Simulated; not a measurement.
Set up this calculation, as the native input.

```
Task                                : band structure
Functional                          : r2SCAN
Potentials or basis                 : built-in PAW
Cutoff                              : 500 eV (not typed: the program's choice for these potentials)
k mesh                              : 10 × 10 × 6
Occupations                         : fermi-dirac, width 0.05 eV
Spin                                : no spin polarisation
Path                                : [["G", "X", "S", "R", "A", "Z", "G", "Y", "X1", "A1", "T", "Y"], ["Z", "T"]]
Points for each segment of the path : 14
```

CuO2:

```
Cu O
1.0
     1.41261   -5.21075    0.00000
     1.41261    5.21075    0.00000
     0.00000    0.00000    4.34342
Cu O
2 4
Direct
  0.16725 0.83275 0.75000
  0.83275 0.16725 0.25000
  0.78897 0.21103 0.75000
  0.21103 0.78897 0.25000
  0.55149 0.44851 0.75000
  0.44851 0.55149 0.25000
```

The cell comes from a database or a generator and needn't be the stable form of this composition.

These files were run (other wordings do the same):

input.yaml

```yaml
crystal:
  lattice:
    - [1.412615, -5.210747, 0.0]
    - [1.412615, 5.210747, 0.0]
    - [0.0, 0.0, 4.343424]
  atoms:
    - { symbol: Cu, position: [0.167253, 0.832747, 0.75] }
    - { symbol: Cu, position: [0.832747, 0.167253, 0.25] }
    - { symbol: O, position: [0.78897, 0.21103, 0.75] }
    - { symbol: O, position: [0.21103, 0.78897, 0.25] }
    - { symbol: O, position: [0.551486, 0.448514, 0.75] }
    - { symbol: O, position: [0.448514, 0.551486, 0.25] }
hamiltonian:
  xc: r2scan
  pseudopotentials: { kind: paw }
kpoints:
  mp_grid: { grid: [10, 10, 6] }
  band_path:
    path:
      - [[0.0, 0.0, 0.0], [0.2683733209, 0.2683733209, 0.0], [0.0, 0.5, 0.0], [0.0, 0.5, 0.5], [0.2683733209, 0.2683733209, 0.5], [0.0, 0.0, 0.5], [0.0, 0.0, 0.0], [-0.5, 0.5, 0.0], [-0.2683733209, 0.7316266791, 0.0], [-0.2683733209, 0.7316266791, 0.5], [-0.5, 0.5, 0.5], [-0.5, 0.5, 0.0]]
      - [[0.0, 0.0, 0.5], [-0.5, 0.5, 0.5]]
    npoints: 14
scf:
  occupations: { method: fermi_dirac, width: 0.05 }
  n_extra_bands: 15
output:
  forces: true
  stress: true
  eigenvalues: true
  fatbands: false
```

Potentials or basis: built-in PAW.

The run is started by

```console
$ dft run input.yaml --threads 2 --pin off --max-ram 5632MiB --backend cpu --events-out ev --progress --plain --runs-dir out
```

Results of the run:

```yaml
Pressure: -9.3 GPa
Largest_force: 0.557 eV/Å
Band_gap_on_the_k_mesh: none (metal or under the smearing width)
```

Caveat: the run has no spin polarisation; semilocal functionals often make such compounds metallic where correlation or magnetic order opens a gap, which also shifts bond lengths; the PAW data sets come from PBE, with cores solved anew for the run's functional, which leaves a small shift of forces and pressure.

Wall time 40 s on 2 threads of Arm Neoverse V1 (shared host), peak memory 0.76 GiB.
